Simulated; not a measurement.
**Ag: a two-dimensional strain map**

This session takes Ag and sets out to map the energy over biaxial and axial strain.

Program: an electronic-structure code. Level of theory: DFT r2SCAN, scalar-relativistic, plane waves, PAW. These are calculated values, not measurements.

3 further runs of the same task are left out: 2 that didn't finish, 1 set aside as unsound or not needed.

## (1) The starting structure

It takes space group Im-3m (No. 229, cubic). Conventional cell: a = 3.311 Å, b = 3.311 Å, c = 3.311 Å, α = 90.00°, β = 90.00°, γ = 90.00°. Ag (site symmetry m-3m) has 8 Ag at 2.87 Å as nearest neighbours.

Coordinates:

```cif
data_structure
_symmetry_space_group_name_H-M 'P 1'
_symmetry_Int_Tables_number 1
_cell_length_a 2.8677
_cell_length_b 2.8677
_cell_length_c 2.8677
_cell_angle_alpha 109.471
_cell_angle_beta 109.471
_cell_angle_gamma 109.471
_cell_volume 18.15
loop_
_atom_site_label
_atom_site_type_symbol
_atom_site_fract_x
_atom_site_fract_y
_atom_site_fract_z
_atom_site_occupancy
Ag1 Ag 0.00000 0.00000 0.00000 1
```

It goes back to an entry of the Materials Project, which need not be the stable form.

No relaxation comes first: the listed cell is the starting point.

## (2) Zero of energy

The reference gives a free energy of -7603.9043 eV, pressure -3.57 GPa, largest force 0.000 eV/Å and gap on the mesh none (metal). It was computed beforehand with the settings of the runs below.

## (3) Setting up a two-dimensional strain map

The cell is strained by p along both x and y and by q along z, with fractional coordinates fixed.

## (4) At p = -0.080, q = -0.080

input.yaml

```yaml
crystal:
  lattice:
    - [-1.52320168, 1.52320168, 1.52320168]
    - [1.52320168, -1.52320168, 1.52320168]
    - [1.52320168, 1.52320168, -1.52320168]
  atoms:
    - { symbol: Ag, position: [0.0, 0.0, 0.0] }
basis:
  ecutwfc: 650.0
kpoints:
  mp_grid: { grid: [20, 20, 20] }
hamiltonian:
  xc: r2scan
scf:
  occupations: { method: gaussian, width: 0.15 }
output:
  forces: true
  stress: true
  eigenvalues: true
```

Command:

```sh
> dft run input.yaml --threads 1 --pin off --max-ram 2560MiB --backend cpu --events-out ev --progress --plain --runs-dir out
```

Log (excerpt; [...] marks lines left out):

```text
Warning: RAYON_NUM_THREADS=1 ignored (pool sized by the plan → 1); use --threads N
[...]
Pseudopotentials: kind: paw
Pseudopotential: Ag, paw, valence charge 19, recommended cutoff 500 eV (meta_gga), Ag.paw
Functional definition: r2SCAN
[...]
Crystal: 1 atoms, lattice volume = 14.136 Å³
Basis set: ecut = 650 eV, 555 PW (Γ), exchange–correlation on 96×96×96 points (64 copies of the dense FFT grid, shifted against one another)
Bands: 14, of which v1, the nominal top of the filled ones, is band 10 counted from 1 (9 counted from 0)
Symmetry: 48 space group operations
Space group: Im-3m (ITA 229), of the structure as read, at distance tolerance 2.4e-5 Å
k-points: 256 of 8000
[...]
SCF converged after 6 iterations
Free energy (F): -7603.604040 eV
[...]
E sigma→0 (E₀):  -7603.601594 eV
Entropy (-TS):   -0.004891 eV (-4.891 meV/atom)
Fermi energy:    22.152978 eV
[...]
--- Forces (eV/Å), atoms counted from 1 ---
  atom   1  Ag    -0.00000000     0.00000000     0.00000000
[...]
--- Stress (GPa, compression-positive) ---
       37.808094       0.000000       0.000000
        0.000000      37.808094      -0.000000
       -0.000000      -0.000000      37.808094
  P = ⅓ Tr σ = 37.8081 GPa (378.081 kbar)
--- Band table (eV; the first three rows and the last of 256) ---
  k-point 0: bands = ["-73.2149", "-35.6413", "-35.6413", "-35.6413", "12.5682", "15.9327", "15.9327", "15.9327", "17.7697", "17.7697", "40.9802", "40.9802", "40.9802", "49.6866"]
[...]
```

It took 13 s on 1 thread of AMD EPYC (Zen 3), shared host; peak memory 0.44 GiB.

## (5) Point p = -0.080, q = 0.000

input.yaml: that of step 4 with these lines changed.

```diff
@@ -2,5 +2,5 @@
   lattice:
-    - [-1.52320168, 1.52320168, 1.52320168]
-    - [1.52320168, -1.52320168, 1.52320168]
-    - [1.52320168, 1.52320168, -1.52320168]
+    - [-1.52320168, 1.52320168, 1.655654]
+    - [1.52320168, -1.52320168, 1.655654]
+    - [1.52320168, 1.52320168, -1.655654]
   atoms:
```

Command:

```sh
> dft run input.yaml --threads 1 --pin off --max-ram 2560MiB --backend cpu --events-out ev --progress --plain --runs-dir out
```

Log (excerpt; [...] marks lines left out):

```text
[...]
SCF converged after 6 iterations
Free energy (F): -7603.817400 eV
[...]
E sigma→0 (E₀):  -7603.815592 eV
Entropy (-TS):   -0.003615 eV (-3.615 meV/atom)
Fermi energy:    19.920442 eV
[...]
--- Forces (eV/Å), atoms counted from 1 ---
  atom   1  Ag    -0.00000000     0.00000000     0.00000000
[...]
--- Stress (GPa, compression-positive) ---
       17.319839       0.000000       0.000000
        0.000000      17.319839      -0.000000
        0.000000       0.000000      19.170910
  P = ⅓ Tr σ = 17.9369 GPa (179.369 kbar)
--- Band table (eV; the first three rows and the last of 641) ---
  k-point 0: bands = ["-75.1368", "-37.6141", "-37.6141", "-37.6103", "11.0771", "14.0258", "14.0258", "14.4570", "15.4502", "15.9278", "37.6445", "39.1138", "39.1138", "45.2564"]
[...]
```

Wall time 33 s (1 thread of AMD EPYC (Zen 3), shared host); peak memory 0.56 GiB.

## (6) p = -0.080, q = 0.080

input.yaml

```yaml
crystal:
  lattice:
    - [-1.52320168, 1.52320168, 1.78810632]
    - [1.52320168, -1.52320168, 1.78810632]
    - [1.52320168, 1.52320168, -1.78810632]
  atoms:
    - { symbol: Ag, position: [0.0, 0.0, 0.0] }
basis:
  ecutwfc: 650.0
kpoints:
  mp_grid: { grid: [20, 20, 20] }
hamiltonian:
  xc: r2scan
scf:
  occupations: { method: gaussian, width: 0.15 }
output:
  forces: true
  stress: true
  eigenvalues: true
  write_density: true
  write_potential: true
  elf: true
  volumetric_format: npy
```

Command:

```sh
> dft run input.yaml --threads 1 --pin off --max-ram 2560MiB --backend cpu --events-out ev --progress --plain --runs-dir out
```

Log (excerpt; [...] marks lines left out):

```text
[...]
SCF converged after 6 iterations
Free energy (F): -7603.913596 eV
[...]
E sigma→0 (E₀):  -7603.911885 eV
Entropy (-TS):   -0.003422 eV (-3.422 meV/atom)
Fermi energy:    17.991851 eV
[...]
--- Forces (eV/Å), atoms counted from 1 ---
  atom   1  Ag    -0.00000000     0.00000000    -0.00000000
[...]
--- Stress (GPa, compression-positive) ---
        4.646856       0.000000       0.000000
        0.000000       4.646856      -0.000000
        0.000000       0.000000       6.794398
  P = ⅓ Tr σ = 5.3627 GPa (53.627 kbar)
--- Band table (eV; the first three rows and the last of 641) ---
  k-point 0: bands = ["-76.7772", "-39.2899", "-39.2899", "-39.2869", "9.8262", "12.4839", "12.4839", "13.1518", "13.4882", "14.1972", "34.9986", "37.3763", "37.3763", "40.7240"]
[...]
```

It took 43 s on 1 thread of AMD EPYC (Zen 3), shared host; peak memory 0.56 GiB.

The maps below are laid out on this run's own conventional cell (a, b, c = 3.046, 3.046, 3.576 Å).

Density in a lattice plane of the grid's cell (edges 3.05 and 3.58 Å, at 0.000 of the third edge), which holds Ag.

Ten even steps from ' ' (0.11 e/Å³) to '@' (21.03 e/Å³):
```
%%##**==::                      ::==**##
**++==::..                      ..::==++
----::..                          ..::--
......                              ....
                                        
                                        
                                        
                                        
                                        
                                        
                                        
                                        
                                        
                                        
                                        
......                              ....
----::..                          ..::--
**++==::..                      ..::==++
%%##**==::                      ::==**##
@@@@##==::..                  ..::==##@@
```
Columns run along the first of these edges and rows up along the second, over one cell in 20 and 20 even steps from the bottom left corner. Atoms in the plane (fractional): Ag at (0.00, 0.00).

ELF in the same plane.

Ten even steps from ' ' (0.15) to '@' (0.87):
```
@@%%##**++--::              ::--++**##%%
####**++==--..              ..--==++**##
****++==--::..              ..::--==++**
====----::..                  ..::----==
::::::..                          ..::::
....                                  ..
                                        
                                        
                                        
                                        
                                        
                                        
                                        
....                                  ..
::::::..                          ..::::
====----::..                  ..::----==
****++==--::..              ..::--==++**
####**++==--..              ..--==++**##
@@%%##**++--::              ::--++**##%%
@@@@%%**++==::..          ..::==++**%%@@
```
Columns run along the first of these edges and rows up along the second, over one cell in 20 and 20 even steps from the bottom left corner. Atoms in the plane (fractional): Ag at (0.00, 0.00).

Both are smooth fields of the valence electrons: close to the nuclei they are not physical.

## (7) Changed: mp_grid.shift [0.5, 0.5, 0.5]

input.yaml: that of step 6 with these lines changed.

```diff
@@ -10,3 +10,3 @@
 kpoints:
-  mp_grid: { grid: [20, 20, 20] }
+  mp_grid: { grid: [20, 20, 20], shift: [0.5, 0.5, 0.5] }
 hamiltonian:
@@ -17,7 +17,3 @@
   forces: true
+  eigenvalues: true
   stress: true
-  eigenvalues: true
-  write_density: true
-  write_potential: true
-  elf: true
-  volumetric_format: npy
```

Command:

```sh
> dft run input.yaml --threads 1 --pin off --max-ram 2560MiB --backend cpu --events-out ev --progress --plain --runs-dir out
```

Log (excerpt; [...] marks lines left out):

```text
Warning: RAYON_NUM_THREADS=1 ignored (pool sized by the plan → 1); use --threads N
[...]
[... 3 set-up lines as earlier in the session ...]
[...]
Crystal: 1 atoms, lattice volume = 16.595 Å³
Basis set: ecut = 650 eV, 619 PW (Γ), exchange–correlation on 96×96×96 points (64 copies of the dense FFT grid, shifted against one another)
[...]
--- Forces (eV/Å), atoms counted from 1 ---
  atom   1  Ag    -0.00000000     0.00000000     0.00000000
[...]
--- Stress (GPa, compression-positive) ---
        4.625715       0.000000      -0.000000
        0.000000       4.625715      -0.000000
        0.000000       0.000000       6.483415
  P = ⅓ Tr σ = 5.2449 GPa (52.449 kbar)
--- Band table (eV; the first three rows and the last of 635) ---
  k-point 0: bands = ["-76.7807", "-39.3008", "-39.2950", "-39.2926", "9.9585", "12.4565", "12.5393", "13.1503", "13.4896", "14.1707", "35.0236", "37.0874", "37.2493", "40.1314"]
[...]
```

Run time: 27 s. Hardware: 1 thread of AMD EPYC (Zen 3), shared host; peak memory 0.57 GiB.

| run | ending | energy change | pressure (GPa) | gap (eV) | force (eV/Å) | cycles | time |
| --- | --- | --- | --- | --- | --- | --- | --- |
| step 6 | converged | 0 | 5.4 | 0.00 | 0.00 | 6 | 43 s |
| variant | converged | -2.9 meV/atom | 5.2 | 0.00 | 0.00 | 6 | 27 s |

Changing the k-point mesh moves the energy by -2.9 meV/atom. The energy is not variational in the mesh, so the sign tells nothing.

## (8) At p = 0.000, q = -0.080

input.yaml

```yaml
crystal:
  lattice:
    - [-1.655654, 1.655654, 1.52320168]
    - [1.655654, -1.655654, 1.52320168]
    - [1.655654, 1.655654, -1.52320168]
  atoms:
    - { symbol: Ag, position: [0.0, 0.0, 0.0] }
basis:
  ecutwfc: 650.0
kpoints:
  mp_grid: { grid: [20, 20, 20] }
hamiltonian:
  xc: r2scan
scf:
  occupations: { method: gaussian, width: 0.15 }
output:
  forces: true
  stress: true
  eigenvalues: true
```

Command:

```sh
> dft run input.yaml --threads 1 --pin off --max-ram 2560MiB --backend cpu --events-out ev --progress --plain --runs-dir out
```

Log (excerpt; [...] marks lines left out):

```text
[...]
SCF converged after 6 iterations
Free energy (F): -7603.905337 eV
[...]
E sigma→0 (E₀):  -7603.903706 eV
Entropy (-TS):   -0.003261 eV (-3.261 meV/atom)
Fermi energy:    17.868950 eV
[...]
--- Forces (eV/Å), atoms counted from 1 ---
  atom   1  Ag     0.00000000    -0.00000000     0.00000000
[...]
--- Stress (GPa, compression-positive) ---
        4.882135       0.000000       0.000000
        0.000000       4.882135       0.000000
        0.000000      -0.000000       4.813707
  P = ⅓ Tr σ = 4.8593 GPa (48.593 kbar)
--- Band table (eV; the first three rows and the last of 641) ---
  k-point 0: bands = ["-76.9064", "-39.4207", "-39.4191", "-39.4191", "9.7308", "12.2180", "12.6456", "12.6456", "13.5847", "14.0720", "35.7610", "35.7610", "37.4666", "42.7083"]
[...]
```

It took 37 s on 1 thread of AMD EPYC (Zen 3), shared host; peak memory 0.58 GiB.

## (9) p = 0.000, q = 0.080

input.yaml: that of step 8 with these lines changed.

```diff
@@ -2,5 +2,5 @@
   lattice:
-    - [-1.655654, 1.655654, 1.52320168]
-    - [1.655654, -1.655654, 1.52320168]
-    - [1.655654, 1.655654, -1.52320168]
+    - [-1.655654, 1.655654, 1.78810632]
+    - [1.655654, -1.655654, 1.78810632]
+    - [1.655654, 1.655654, -1.78810632]
   atoms:
```

Command:

```sh
> dft run input.yaml --threads 1 --pin off --max-ram 2560MiB --backend cpu --events-out ev --progress --plain --runs-dir out
```

Log (excerpt; [...] marks lines left out):

```text
[...]
SCF converged after 6 iterations
Free energy (F): -7603.850244 eV
[...]
E sigma→0 (E₀):  -7603.848450 eV
Entropy (-TS):   -0.003588 eV (-3.588 meV/atom)
Fermi energy:    14.478656 eV
[...]
--- Forces (eV/Å), atoms counted from 1 ---
  atom   1  Ag     0.00000000     0.00000000     0.00000000
[...]
--- Stress (GPa, compression-positive) ---
       -8.761492       0.000000       0.000000
        0.000000      -8.761492      -0.000000
        0.000000      -0.000000      -7.902476
  P = ⅓ Tr σ = -8.4752 GPa (-84.752 kbar)
--- Band table (eV; the first three rows and the last of 641) ---
  k-point 0: bands = ["-79.9174", "-42.4817", "-42.4817", "-42.4807", "7.4852", "9.5588", "9.5588", "9.8207", "10.5257", "10.8048", "31.5510", "32.6324", "32.6324", "35.7961"]
[...]
```

It took 42 s on 1 thread of AMD EPYC (Zen 3), shared host; peak memory 0.62 GiB.

## (10) p = 0.080, q = -0.080

input.yaml: that of step 9 with these lines changed.

```diff
@@ -2,5 +2,5 @@
   lattice:
-    - [-1.655654, 1.655654, 1.78810632]
-    - [1.655654, -1.655654, 1.78810632]
-    - [1.655654, 1.655654, -1.78810632]
+    - [-1.78810632, 1.78810632, 1.52320168]
+    - [1.78810632, -1.78810632, 1.52320168]
+    - [1.78810632, 1.78810632, -1.52320168]
   atoms:
```

Command:

```sh
> dft run input.yaml --threads 1 --pin off --max-ram 2560MiB --backend cpu --events-out ev --progress --plain --runs-dir out
```

Log (excerpt; [...] marks lines left out):

```text
[...]
SCF converged after 6 iterations
Free energy (F): -7603.857588 eV
[...]
E sigma→0 (E₀):  -7603.856012 eV
Entropy (-TS):   -0.003153 eV (-3.153 meV/atom)
Fermi energy:    14.587583 eV
[...]
--- Forces (eV/Å), atoms counted from 1 ---
  atom   1  Ag    -0.00000000     0.00000000     0.00000000
[...]
--- Stress (GPa, compression-positive) ---
       -8.024599       0.000000       0.000000
        0.000000      -8.024599       0.000000
       -0.000000      -0.000000      -7.921181
  P = ⅓ Tr σ = -7.9901 GPa (-79.901 kbar)
--- Band table (eV; the first three rows and the last of 641) ---
  k-point 0: bands = ["-79.8190", "-42.3823", "-42.3789", "-42.3789", "7.5619", "9.3700", "10.0262", "10.0262", "10.2996", "11.0478", "31.1670", "31.1670", "34.6358", "36.6514"]
[...]
```

It took 43 s on 1 thread of AMD EPYC (Zen 3), shared host; peak memory 0.62 GiB.

## (11) At p = 0.080, q = 0.000

input.yaml: that of step 10 with these lines changed.

```diff
@@ -2,5 +2,5 @@
   lattice:
-    - [-1.78810632, 1.78810632, 1.52320168]
-    - [1.78810632, -1.78810632, 1.52320168]
-    - [1.78810632, 1.78810632, -1.52320168]
+    - [-1.78810632, 1.78810632, 1.655654]
+    - [1.78810632, -1.78810632, 1.655654]
+    - [1.78810632, 1.78810632, -1.655654]
   atoms:
```

Command:

```sh
> dft run input.yaml --threads 1 --pin off --max-ram 2560MiB --backend cpu --events-out ev --progress --plain --runs-dir out
```

Log (excerpt; [...] marks lines left out):

```text
[...]
SCF converged after 6 iterations
Free energy (F): -7603.752279 eV
[...]
E sigma→0 (E₀):  -7603.750739 eV
Entropy (-TS):   -0.003079 eV (-3.079 meV/atom)
Fermi energy:    13.037677 eV
[...]
--- Forces (eV/Å), atoms counted from 1 ---
  atom   1  Ag     0.00000000     0.00000000     0.00000000
[...]
--- Stress (GPa, compression-positive) ---
      -11.155744       0.000000       0.000000
        0.000000     -11.155744       0.000000
       -0.000000       0.000000     -11.421104
  P = ⅓ Tr σ = -11.2442 GPa (-112.442 kbar)
--- Band table (eV; the first three rows and the last of 641) ---
  k-point 0: bands = ["-81.2011", "-43.7824", "-43.7819", "-43.7819", "6.5459", "8.2492", "8.5085", "8.5085", "9.1718", "9.4568", "29.9749", "29.9749", "31.3876", "33.7886"]
[...]
```

Wall time 46 s (1 thread of AMD EPYC (Zen 3), shared host); peak memory 0.64 GiB.

## (12) Point p = 0.080, q = 0.080

input.yaml: that of step 11 with these lines changed.

```diff
@@ -2,5 +2,5 @@
   lattice:
-    - [-1.78810632, 1.78810632, 1.655654]
-    - [1.78810632, -1.78810632, 1.655654]
-    - [1.78810632, 1.78810632, -1.655654]
+    - [-1.78810632, 1.78810632, 1.78810632]
+    - [1.78810632, -1.78810632, 1.78810632]
+    - [1.78810632, 1.78810632, -1.78810632]
   atoms:
```

Command:

```sh
> dft run input.yaml --threads 1 --pin off --max-ram 2560MiB --backend cpu --events-out ev --progress --plain --runs-dir out
```

Log (excerpt; [...] marks lines left out):

```text
[...]
SCF converged after 6 iterations
Free energy (F): -7603.622932 eV
[...]
E sigma→0 (E₀):  -7603.621155 eV
Entropy (-TS):   -0.003553 eV (-3.553 meV/atom)
Fermi energy:    11.718550 eV
[...]
--- Forces (eV/Å), atoms counted from 1 ---
  atom   1  Ag     0.00000000    -0.00000000     0.00000000
[...]
--- Stress (GPa, compression-positive) ---
      -12.616763      -0.000000      -0.000000
       -0.000000     -12.616763      -0.000000
        0.000000       0.000000     -12.616763
  P = ⅓ Tr σ = -12.6168 GPa (-126.168 kbar)
--- Band table (eV; the first three rows and the last of 256) ---
  k-point 0: bands = ["-82.3871", "-44.9821", "-44.9821", "-44.9821", "5.6873", "7.2712", "7.2712", "7.2712", "8.0886", "8.0886", "28.8013", "28.8013", "28.8013", "31.4874"]
[...]
```

Run time: 19 s. Hardware: 1 thread of AMD EPYC (Zen 3), shared host; peak memory 0.49 GiB.

## (13) Point p = -0.080, q = -0.040

input.yaml: that of step 12 with these lines changed.

```diff
@@ -2,5 +2,5 @@
   lattice:
-    - [-1.78810632, 1.78810632, 1.78810632]
-    - [1.78810632, -1.78810632, 1.78810632]
-    - [1.78810632, 1.78810632, -1.78810632]
+    - [-1.52320168, 1.52320168, 1.58942784]
+    - [1.52320168, -1.52320168, 1.58942784]
+    - [1.52320168, 1.52320168, -1.58942784]
   atoms:
```

Command:

```sh
> dft run input.yaml --threads 1 --pin off --max-ram 2560MiB --backend cpu --events-out ev --progress --plain --runs-dir out
```

Log (excerpt; [...] marks lines left out):

```text
[...]
SCF converged after 6 iterations
Free energy (F): -7603.728772 eV
[...]
E sigma→0 (E₀):  -7603.726622 eV
Entropy (-TS):   -0.004300 eV (-4.300 meV/atom)
Fermi energy:    20.990597 eV
[...]
--- Forces (eV/Å), atoms counted from 1 ---
  atom   1  Ag     0.00000000    -0.00000000     0.00000000
[...]
--- Stress (GPa, compression-positive) ---
       26.302342       0.000000       0.000000
        0.000000      26.302342       0.000000
       -0.000000      -0.000000      27.453252
  P = ⅓ Tr σ = 26.6860 GPa (266.860 kbar)
--- Band table (eV; the first three rows and the last of 641) ---
  k-point 0: bands = ["-74.2164", "-36.6708", "-36.6708", "-36.6675", "11.7880", "14.9253", "14.9253", "15.1697", "16.5593", "16.8370", "39.2121", "40.0241", "40.0241", "47.9499"]
[...]
```

Run time: 29 s. Hardware: 1 thread of AMD EPYC (Zen 3), shared host; peak memory 0.55 GiB.

[end of part 1 of 3]
